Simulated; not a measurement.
# Si5H12: single points with varied inputs

Aim: run Si5H12 under a spread of inputs, and see what each costs and gives.

Method: the settings change from run to run; program: unnamed code, Gaussian basis.

1 further run of the same task is left out (it didn't finish). Runs told in other sessions of the task aren't counted.

### 1 The geometry

The geometry comes from an earlier relaxation with PBE0-D4 in a triple-zeta def2 set; it is a stationary point, not always the lowest conformer.

SMILES `[SiH3][SiH2][SiH2][SiH2][SiH3]`, 17 atoms, charge 0, spin multiplicity 1.

Atoms are counted from 1 here; the program's logs count them from 0.

Bond lengths: Si1–Si2 2.338 Å, Si1–H6 1.488 Å, Si1–H7 1.487 Å, Si1–H8 1.488 Å, Si2–Si3 2.339 Å, Si2–H9 1.490 Å, Si2–H10 1.490 Å, Si3–Si4 2.339 Å, Si3–H11 1.490 Å, Si3–H12 1.490 Å, Si4–Si5 2.338 Å, Si4–H13 1.490 Å, Si4–H14 1.490 Å, Si5–H15 1.488 Å, Si5–H16 1.488 Å, Si5–H17 1.488 Å. Angles: Si2–Si1–H6 109.5°, Si2–Si1–H7 111.4°, Si2–Si1–H8 109.9°, H6–Si1–H7 108.7°, H6–Si1–H8 108.5°, H7–Si1–H8 108.8°, Si1–Si2–Si3 109.5°, Si1–Si2–H9 110.1°, Si1–Si2–H10 109.1°, Si3–Si2–H9 110.9°, Si3–Si2–H10 108.9°, H9–Si2–H10 108.2°, Si2–Si3–Si4 108.6°, Si2–Si3–H11 109.6°, Si2–Si3–H12 110.4°, Si4–Si3–H11 110.4°, Si4–Si3–H12 109.6°, H11–Si3–H12 108.4° and more.

### 2 B3LYP/def2-TZVPD

Options: density fitting with cc-pVTZ-jkfit, high accuracy.

The input, in.yaml:

```yaml
crystal:
  periodic: [false, false, false]
  atoms:
    - {symbol: Si, position_ang: [-2.540926, 0.396630, -0.634364]}
    - {symbol: Si, position_ang: [-1.228163, -1.508890, -0.297131]}
    - {symbol: Si, position_ang: [0.910032, -1.150620, -1.175010]}
    - {symbol: Si, position_ang: [1.723948, 0.879900, -0.347265]}
    - {symbol: Si, position_ang: [1.501030, 0.919981, 1.980143]}
    - {symbol: H, position_ang: [-1.925008, 1.555472, 0.066376]}
    - {symbol: H, position_ang: [-3.921528, 0.203695, -0.115533]}
    - {symbol: H, position_ang: [-2.614622, 0.709583, -2.087047]}
    - {symbol: H, position_ang: [-1.871700, -2.693628, -0.931225]}
    - {symbol: H, position_ang: [-1.110846, -1.769052, 1.165416]}
    - {symbol: H, position_ang: [0.838990, -1.113265, -2.662921]}
    - {symbol: H, position_ang: [1.826542, -2.255768, -0.776314]}
    - {symbol: H, position_ang: [0.926440, 1.993430, -0.934126]}
    - {symbol: H, position_ang: [3.150536, 1.076499, -0.729188]}
    - {symbol: H, position_ang: [0.064091, 0.794751, 2.344762]}
    - {symbol: H, position_ang: [2.030968, 2.185527, 2.554830]}
    - {symbol: H, position_ang: [2.240223, -0.224225, 2.578599]}
basis:
  gaussian: {orbitals: def2-TZVPD, fitting: {mean_field: cc-pVTZ-jkfit}}
hamiltonian: {xc: {name: B3LYP}}
accuracy: high
output: {forces: true}
```

The run is started by

```sh
$ dft run in.yaml --threads 4 --pin off --events-out ev --progress --plain --max-ram 11315MiB
```

Output:

```text
Functional definition: B3LYP
  name "B3LYP"
  cite "Stephens, Devlin, Chabalowski & Frisch, J. Phys. Chem. 98, 11623 (1994) doi:10.1021/j100096a001"
  cite "Becke, Phys. Rev. A 38, 3098 (1988) doi:10.1103/PhysRevA.38.3098"
  cite "Lee, Yang & Parr, Phys. Rev. B 37, 785 (1988) doi:10.1103/PhysRevB.37.785"
  cite "Vosko, Wilk & Nusair, Can. J. Phys. 58, 1200 (1980) doi:10.1139/p80-159"
  parameter a0 = 0.2
  parameter ax = 0.72
  parameter ac = 0.81
  exchange = (1 - a0 - ax)*slater_x + ax*b88_x + a0*exact_x
  correlation = (1 - ac)*vwn_rpa_c + ac*lyp_c
965 factors; integrals over basis functions are off by at most 1.9e-1 eV
mean field evaluation 1: about -39586.4135 eV, gradient 1.9e1 eV
mean field evaluation 2: about -39587.5398 eV, gradient 8.9e0 eV
mean field evaluation 4: about -39587.7829 eV, gradient 7.7e-1 eV
mean field evaluation 8: about -39587.7803 eV, gradient 1.0e-2 eV
mean field evaluation 16: about -39587.7803 eV, gradient 1.7e-6 eV
mean field -39587.78033523 eV, -1454.8240937583 hartree, gradient 6.3e-8 eV, S^2 0.000000; 0 other end points of the search recorded, 0 dependent functions left out
the calculation of the forces begins
reference -39587.78040161 eV, -1454.8240961977 hartree; 41, 41 occupied and 282, 282 virtual orbitals, 965 factors
Total energy: -39587.78040161 eV, -1454.8240961977 hartree
Atom 0 at    -2.540926     0.396630    -0.634364 Å, force    -0.152236     0.124957    -0.018838 eV/Å
Atom 1 at    -1.228163    -1.508890    -0.297131 Å, force    -0.086444    -0.179509     0.057078 eV/Å
Atom 2 at     0.910032    -1.150620    -1.175010 Å, force     0.106467    -0.134784    -0.138205 eV/Å
Atom 3 at     1.723948     0.879900    -0.347265 Å, force     0.116855     0.139385    -0.096473 eV/Å
Atom 4 at     1.501030     0.919981     1.980143 Å, force     0.019107     0.045017     0.192685 eV/Å
Atom 5 at    -1.925008     1.555472     0.066376 Å, force    -0.057331    -0.053064    -0.045400 eV/Å
Atom 6 at    -3.921528     0.203695    -0.115533 Å, force     0.058932     0.022761    -0.029636 eV/Å
Atom 7 at    -2.614622     0.709583    -2.087047 Å, force    -0.009300    -0.004045     0.071477 eV/Å
Atom 8 at    -1.871700    -2.693628    -0.931225 Å, force     0.021961     0.044145     0.037888 eV/Å
Atom 9 at    -1.110846    -1.769052     1.165416 Å, force    -0.017632    -0.005927    -0.070124 eV/Å
Atom 10 at     0.838990    -1.113265    -2.662921 Å, force     0.012949    -0.015786     0.061719 eV/Å
Atom 11 at     1.826542    -2.255768    -0.776314 Å, force    -0.034812     0.043440    -0.033591 eV/Å
Atom 12 at     0.926440     1.993430    -0.934126 Å, force     0.055277    -0.041282     0.020836 eV/Å
Atom 13 at     3.150536     1.076499    -0.729188 Å, force    -0.059904     0.004842     0.012422 eV/Å
Atom 14 at     0.064091     0.794751     2.344762 Å, force     0.089875     0.012896     0.003379 eV/Å
Atom 15 at     2.030968     2.185527     2.554830 Å, force    -0.027191    -0.064619    -0.012224 eV/Å
Atom 16 at     2.240223    -0.224225     2.578599 Å, force    -0.036572     0.061575    -0.012996 eV/Å
Dipole moment:     0.011636    -0.014594    -0.015089 e Å
```

Run time: 21 s. Hardware: 4 threads of Arm Neoverse V1, shared host; peak memory 0.92 GiB.

Largest force 0.220 eV/Å, dipole 0.12 D.

### 3 PBE-QIDH/aug-cc-pVDZ

Options: charge -1, multiplicity 2, coordinates scaled by 1.05, a point charge of -1.00 e beside it.

The input, in.yaml:

```yaml
crystal:
  periodic: [false, false, false]
  atoms:
    - {symbol: Si, position_ang: [-2.667972, 0.416461, -0.666082]}
    - {symbol: Si, position_ang: [-1.289571, -1.584334, -0.311988]}
    - {symbol: Si, position_ang: [0.955534, -1.208151, -1.233761]}
    - {symbol: Si, position_ang: [1.810146, 0.923895, -0.364629]}
    - {symbol: Si, position_ang: [1.576082, 0.965980, 2.079151]}
    - {symbol: H, position_ang: [-2.021258, 1.633246, 0.069694]}
    - {symbol: H, position_ang: [-4.117604, 0.213880, -0.121309]}
    - {symbol: H, position_ang: [-2.745353, 0.745062, -2.191400]}
    - {symbol: H, position_ang: [-1.965285, -2.828310, -0.977786]}
    - {symbol: H, position_ang: [-1.166388, -1.857504, 1.223686]}
    - {symbol: H, position_ang: [0.880940, -1.168928, -2.796067]}
    - {symbol: H, position_ang: [1.917869, -2.368556, -0.815130]}
    - {symbol: H, position_ang: [0.972762, 2.093101, -0.980833]}
    - {symbol: H, position_ang: [3.308063, 1.130323, -0.765648]}
    - {symbol: H, position_ang: [0.067295, 0.834488, 2.462000]}
    - {symbol: H, position_ang: [2.132517, 2.294803, 2.682572]}
    - {symbol: H, position_ang: [2.352234, -0.235436, 2.707529]}
basis:
  gaussian: {orbitals: aug-cc-pVDZ, point_charges: [{charge: -1.00, position_ang: [6.072, -0.157, 0.061]}]}
total_charge: -1
magnetization: {spin_polarized: true, initial_magnetization: 1}
hamiltonian: {xc: {name: PBE-QIDH}}
output: {forces: true}
```

Same command.

Output:

```text
Functional definition: PBE-QIDH
  name "PBE-QIDH"
  cite "Brémond, Sancho-García, Pérez-Jiménez & Adamo, J. Chem. Phys. 141, 031101 (2014) doi:10.1063/1.4890314"
  cite "Perdew, Burke & Ernzerhof, Phys. Rev. Lett. 77, 3865 (1996) doi:10.1103/PhysRevLett.77.3865"
  parameter a = 3^(-1/3)
  parameter c = 1/3
  exchange = (1 - a)*pbe_x + a*exact_x
  correlation = (1 - c)*pbe_c + c*(mp2_os + mp2_ss)
2396 factors; integrals over basis functions are off by at most 8.2e-4 eV
mean field evaluation 1: about -39543.1289 eV, gradient 1.2e1 eV
mean field evaluation 2: about -39543.1301 eV, gradient 1.2e1 eV
mean field evaluation 4: about -39545.2421 eV, gradient 2.0e0 eV
mean field evaluation 8: about -39545.3918 eV, gradient 1.5e-1 eV
mean field evaluation 16: about -39545.4029 eV, gradient 2.1e-2 eV
mean field evaluation 32: about -39545.4031 eV, gradient 3.3e-5 eV
mean field evaluation 64: about -39545.3956 eV, gradient 1.7e-1 eV
mean field -39545.40309150 eV, -1453.2667587757 hartree, gradient 7.3e-6 eV, S^2 0.750269; 7 other end points of the search recorded, 0 dependent functions left out
25 core orbitals not correlated: weight in the atoms' cores, before any rotation towards them, 1.000 or more for the frozen orbitals, at most 0.000 for the correlated occupied ones
reference -39545.40312875 eV, -1453.2667601445 hartree; 17, 16 occupied and 201, 202 virtual orbitals, 2396 factors
second order -17.45733775 eV of doubles, -0.00000000 eV of singles
the calculation of the forces begins
Total energy: -39551.22224133 eV, -1453.4806085876 hartree
Atom 0 at    -2.667972     0.416461    -0.666082 Å, force    -0.422937     0.343559    -0.065093 eV/Å
Atom 1 at    -1.289571    -1.584334    -0.311988 Å, force     0.035544    -0.038201     0.026854 eV/Å
Atom 2 at     0.955534    -1.208151    -1.233761 Å, force     0.039480    -0.097694     0.076351 eV/Å
Atom 3 at     1.810146     0.923895    -0.364629 Å, force     0.373515     0.189546    -0.164178 eV/Å
Atom 4 at     1.576082     0.965980     2.079151 Å, force     0.017826    -0.161721    -0.018765 eV/Å
Atom 5 at    -2.021258     1.633246     0.069694 Å, force    -0.367847    -0.820578    -0.461536 eV/Å
Atom 6 at    -4.117604     0.213880    -0.121309 Å, force     1.028082     0.089711    -0.368468 eV/Å
Atom 7 at    -2.745353     0.745062    -2.191400 Å, force     0.103282    -0.257030     1.004669 eV/Å
Atom 8 at    -1.965285    -2.828310    -0.977786 Å, force     0.481992     0.770815     0.487665 eV/Å
Atom 9 at    -1.166388    -1.857504     1.223686 Å, force    -0.057547     0.112203    -1.047148 eV/Å
Atom 10 at     0.880940    -1.168928    -2.796067 Å, force     0.037849    -0.043446     1.062925 eV/Å
Atom 11 at     1.917869    -2.368556    -0.815130 Å, force    -0.667111     0.824403    -0.329367 eV/Å
Atom 12 at     0.972762     2.093101    -0.980833 Å, force     0.459636    -0.826450     0.457134 eV/Å
Atom 13 at     3.308063     1.130323    -0.765648 Å, force    -1.095348    -0.219058     0.356750 eV/Å
Atom 14 at     0.067295     0.834488     2.462000 Å, force     1.045258     0.124455    -0.203507 eV/Å
Atom 15 at     2.132517     2.294803     2.682572 Å, force    -0.416928    -0.919984    -0.391037 eV/Å
Atom 16 at     2.352234    -0.235436     2.707529 Å, force    -0.581209     0.899232    -0.419004 eV/Å
Dipole moment:     4.616906    -1.103430     0.726808 e Å
```

It took 2.1 min on 4 threads of Arm Neoverse V1, shared host; peak memory 1.6 GiB.

Largest force 1.173 eV/Å, ⟨S²⟩ 0.750.

### 4 wB97M-V/ANO-RCC-VTZP

This run has coordinates scaled by 1.25.

The input, in.yaml:

```yaml
crystal:
  periodic: [false, false, false]
  atoms:
    - {symbol: Si, position_ang: [-3.176157, 0.495787, -0.792955]}
    - {symbol: Si, position_ang: [-1.535204, -1.886112, -0.371414]}
    - {symbol: Si, position_ang: [1.137540, -1.438275, -1.468763]}
    - {symbol: Si, position_ang: [2.154935, 1.099875, -0.434082]}
    - {symbol: Si, position_ang: [1.876288, 1.149976, 2.475179]}
    - {symbol: H, position_ang: [-2.406260, 1.944340, 0.082969]}
    - {symbol: H, position_ang: [-4.901910, 0.254619, -0.144416]}
    - {symbol: H, position_ang: [-3.268277, 0.886979, -2.608809]}
    - {symbol: H, position_ang: [-2.339625, -3.367035, -1.164031]}
    - {symbol: H, position_ang: [-1.388557, -2.211315, 1.456770]}
    - {symbol: H, position_ang: [1.048738, -1.391581, -3.328651]}
    - {symbol: H, position_ang: [2.283178, -2.819709, -0.970393]}
    - {symbol: H, position_ang: [1.158050, 2.491787, -1.167658]}
    - {symbol: H, position_ang: [3.938170, 1.345623, -0.911485]}
    - {symbol: H, position_ang: [0.080113, 0.993438, 2.930952]}
    - {symbol: H, position_ang: [2.538710, 2.731909, 3.193538]}
    - {symbol: H, position_ang: [2.800279, -0.280281, 3.223249]}
basis:
  gaussian: {orbitals: ANO-RCC-VTZP}
hamiltonian: {xc: {name: wB97M-V}}
output: {forces: true}
```

The command is unchanged.

Output:

```text
Functional definition: wB97M-V
  name "wB97M-V"
  cite "Mardirossian & Head-Gordon, J. Chem. Phys. 144, 214110 (2016) doi:10.1063/1.4952647"
  cite "Becke, J. Chem. Phys. 107, 8554 (1997) doi:10.1063/1.475007"
  cite "Vydrov & Van Voorhis, J. Chem. Phys. 133, 244103 (2010) doi:10.1063/1.3521275"
  # Of w^i u^j: cxij and so on, Table III.
  parameter omega = 0.3/bohr
  parameter cx = 0.15
  parameter cx01 = 1.007
  parameter cx10 = 0.259
  parameter css00 = 0.443
  parameter css04 = -1.437
  parameter css10 = -4.535
  parameter css20 = -3.390
  parameter css43 = 4.278
  parameter cos00 = 1.000
  parameter cos10 = 1.358
  parameter cos20 = 2.924
  parameter cos21 = -8.812
  parameter cos60 = -1.390
  parameter cos61 = 9.142
  parameter b = 6.0
  parameter c = 0.01
  gx(w, u) = 1 - cx + cx01*u + cx10*w
  gss(w, u) = css00 + css04*u^4 + css10*w + css20*w^2 + css43*w^4*u^3
  gos(w, u) = cos00 + cos10*w + (cos20 + cos21*u)*w^2 + (cos60 + cos61*u)*w^6
  exchange = spin_sum(e_x_unif_sr(omega)*gx(b97_w, b97_u_x)) + cx*exact_x_sr(omega) + exact_x_lr(omega)
  correlation = spin_sum(e_c_pw_mod_same_spin*gss(b97_w, b97_u_same))
      + integral(e_c_pw_mod_opposite_spin*gos(b97_w_opposite, b97_u_opposite)) + vv10(b, c)
2421 factors; their error is unknown
765 factors; integrals over basis functions are off by at most 1.9e-5 eV
mean field evaluation 1: about -39648.1864 eV, gradient 1.4e1 eV
mean field evaluation 2: about -39649.0858 eV, gradient 7.5e0 eV
mean field evaluation 4: about -39649.3599 eV, gradient 4.5e-1 eV
mean field evaluation 8: about -39649.3617 eV, gradient 5.1e-2 eV
mean field evaluation 16: about -39649.5689 eV, gradient 1.5e-4 eV
mean field -39649.56885698 eV, -1457.0947800510 hartree, gradient 5.4e-5 eV, S^2 0.000000; 0 other end points of the search recorded, 0 dependent functions left out
the calculation of the forces begins
reference -39649.56900127 eV, -1457.0947853535 hartree; 41, 41 occupied and 297, 297 virtual orbitals, 2421 factors
Total energy: -39649.56900127 eV, -1457.0947853535 hartree
Relativity: scalar
Atom 0 at    -3.176157     0.495787    -0.792955 Å, force    -0.462731     0.822789    -0.167952 eV/Å
Atom 1 at    -1.535204    -1.886112    -0.371414 Å, force    -0.313168    -0.704707     0.526422 eV/Å
Atom 2 at     1.137540    -1.438275    -1.468763 Å, force     0.445407    -0.562551    -0.574522 eV/Å
Atom 3 at     2.154935     1.099875    -0.434082 Å, force     0.261883     0.765179    -0.464257 eV/Å
Atom 4 at     1.876288     1.149976     2.475179 Å, force    -0.136885    -0.062036     0.947042 eV/Å
Atom 5 at    -2.406260     1.944340     0.082969 Å, force    -1.316708    -2.485568    -1.502318 eV/Å
Atom 6 at    -4.901910     0.254619    -0.144416 Å, force     2.968268     0.411394    -1.114700 eV/Å
Atom 7 at    -3.268277     0.886979    -2.608809 Å, force     0.156056    -0.672698     3.125053 eV/Å
Atom 8 at    -2.339625    -3.367035    -1.164031 Å, force     1.340103     2.461447     1.336785 eV/Å
Atom 9 at    -1.388557    -2.211315     1.456770 Å, force    -0.254445     0.525289    -3.047452 eV/Å
Atom 10 at     1.048738    -1.391581    -3.328651 Å, force     0.167239    -0.092665     3.093232 eV/Å
Atom 11 at     2.283178    -2.819709    -0.970393 Å, force    -1.906809     2.289711    -0.852105 eV/Å
Atom 12 at     1.158050     2.491787    -1.167658 Å, force     1.676846    -2.310082     1.215947 eV/Å
Atom 13 at     3.938170     1.345623    -0.911485 Å, force    -2.977340    -0.395494     0.787492 eV/Å
Atom 14 at     0.080113     0.993438     2.930952 Å, force     3.079360     0.266636    -0.784966 eV/Å
Atom 15 at     2.538710     2.731909     3.193538 Å, force    -1.137874    -2.719469    -1.238344 eV/Å
Atom 16 at     2.800279    -0.280281     3.223249 Å, force    -1.589204     2.462826    -1.285355 eV/Å
Dipole moment:     0.016748    -0.021001    -0.021712 e Å
```

Wall time 81 s (4 threads of Arm Neoverse V1, shared host); peak memory 3 GiB.

Largest force 3.201 eV/Å, dipole 0.17 D.

### 5 revPBE0/STO-3G

This run has atoms shaken by 0.15 Å.

The input, in.yaml:

```yaml
crystal:
  periodic: [false, false, false]
  atoms:
    - {symbol: Si, position_ang: [-2.315057, 0.708693, -0.581961]}
    - {symbol: Si, position_ang: [-1.349112, -1.558557, 0.170219]}
    - {symbol: Si, position_ang: [0.724870, -1.509470, -1.273719]}
    - {symbol: Si, position_ang: [1.902201, 0.792943, -0.112309]}
    - {symbol: Si, position_ang: [1.531569, 0.829650, 2.097591]}
    - {symbol: H, position_ang: [-2.022294, 1.414678, 0.240491]}
    - {symbol: H, position_ang: [-4.049117, 0.215889, -0.436484]}
    - {symbol: H, position_ang: [-2.651373, 0.782966, -1.887472]}
    - {symbol: H, position_ang: [-2.005217, -2.680044, -1.036870]}
    - {symbol: H, position_ang: [-1.236762, -1.655570, 1.271749]}
    - {symbol: H, position_ang: [1.002775, -0.777539, -2.782298]}
    - {symbol: H, position_ang: [1.985856, -2.467482, -0.864326]}
    - {symbol: H, position_ang: [1.149531, 2.158693, -1.095579]}
    - {symbol: H, position_ang: [3.297038, 1.370028, -0.967234]}
    - {symbol: H, position_ang: [0.030601, 0.622116, 2.367945]}
    - {symbol: H, position_ang: [2.009860, 1.980365, 2.447726]}
    - {symbol: H, position_ang: [2.308485, -0.261514, 2.470480]}
basis:
  gaussian: {orbitals: STO-3G}
hamiltonian: {xc: {name: revPBE0}}
```

Same command.

Output:

```text
Functional definition: revPBE0
  name "revPBE0"
  cite "Zhang & Yang, Phys. Rev. Lett. 80, 890 (1998) doi:10.1103/PhysRevLett.80.890"
  cite "Adamo & Barone, J. Chem. Phys. 110, 6158 (1999) doi:10.1063/1.478522"
  cite "Perdew, Burke & Ernzerhof, Phys. Rev. Lett. 77, 3865 (1996) doi:10.1103/PhysRevLett.77.3865"
  parameter a = 0.25
  parameter kappa = 1.245
  parameter beta = 0.06672455060314922
  exchange = (1 - a)*pbe_x(kappa = kappa, mu = beta*pi^2/3) + a*exact_x
  correlation = pbe_c(beta = beta)
643 factors; integrals over basis functions are off by at most 3.8e-5 eV
mean field evaluation 1: about -39103.3638 eV, gradient 2.8e1 eV
mean field evaluation 2: about -39103.3835 eV, gradient 2.8e1 eV
mean field evaluation 4: about -39106.9895 eV, gradient 1.5e0 eV
mean field evaluation 8: about -39106.9331 eV, gradient 1.4e-2 eV
mean field -39106.93307987 eV, -1437.1532830538 hartree, gradient 2.2e-5 eV, S^2 0.000000; 0 other end points of the search recorded, 0 dependent functions left out
reference -39106.93310839 eV, -1437.1532841021 hartree; 41, 41 occupied and 16, 16 virtual orbitals, 643 factors
Total energy: -39106.93310839 eV, -1437.1532841021 hartree
```

Wall time 0.85 s (4 threads of Arm Neoverse V1, shared host).

(Continued in part 2 of 2.)
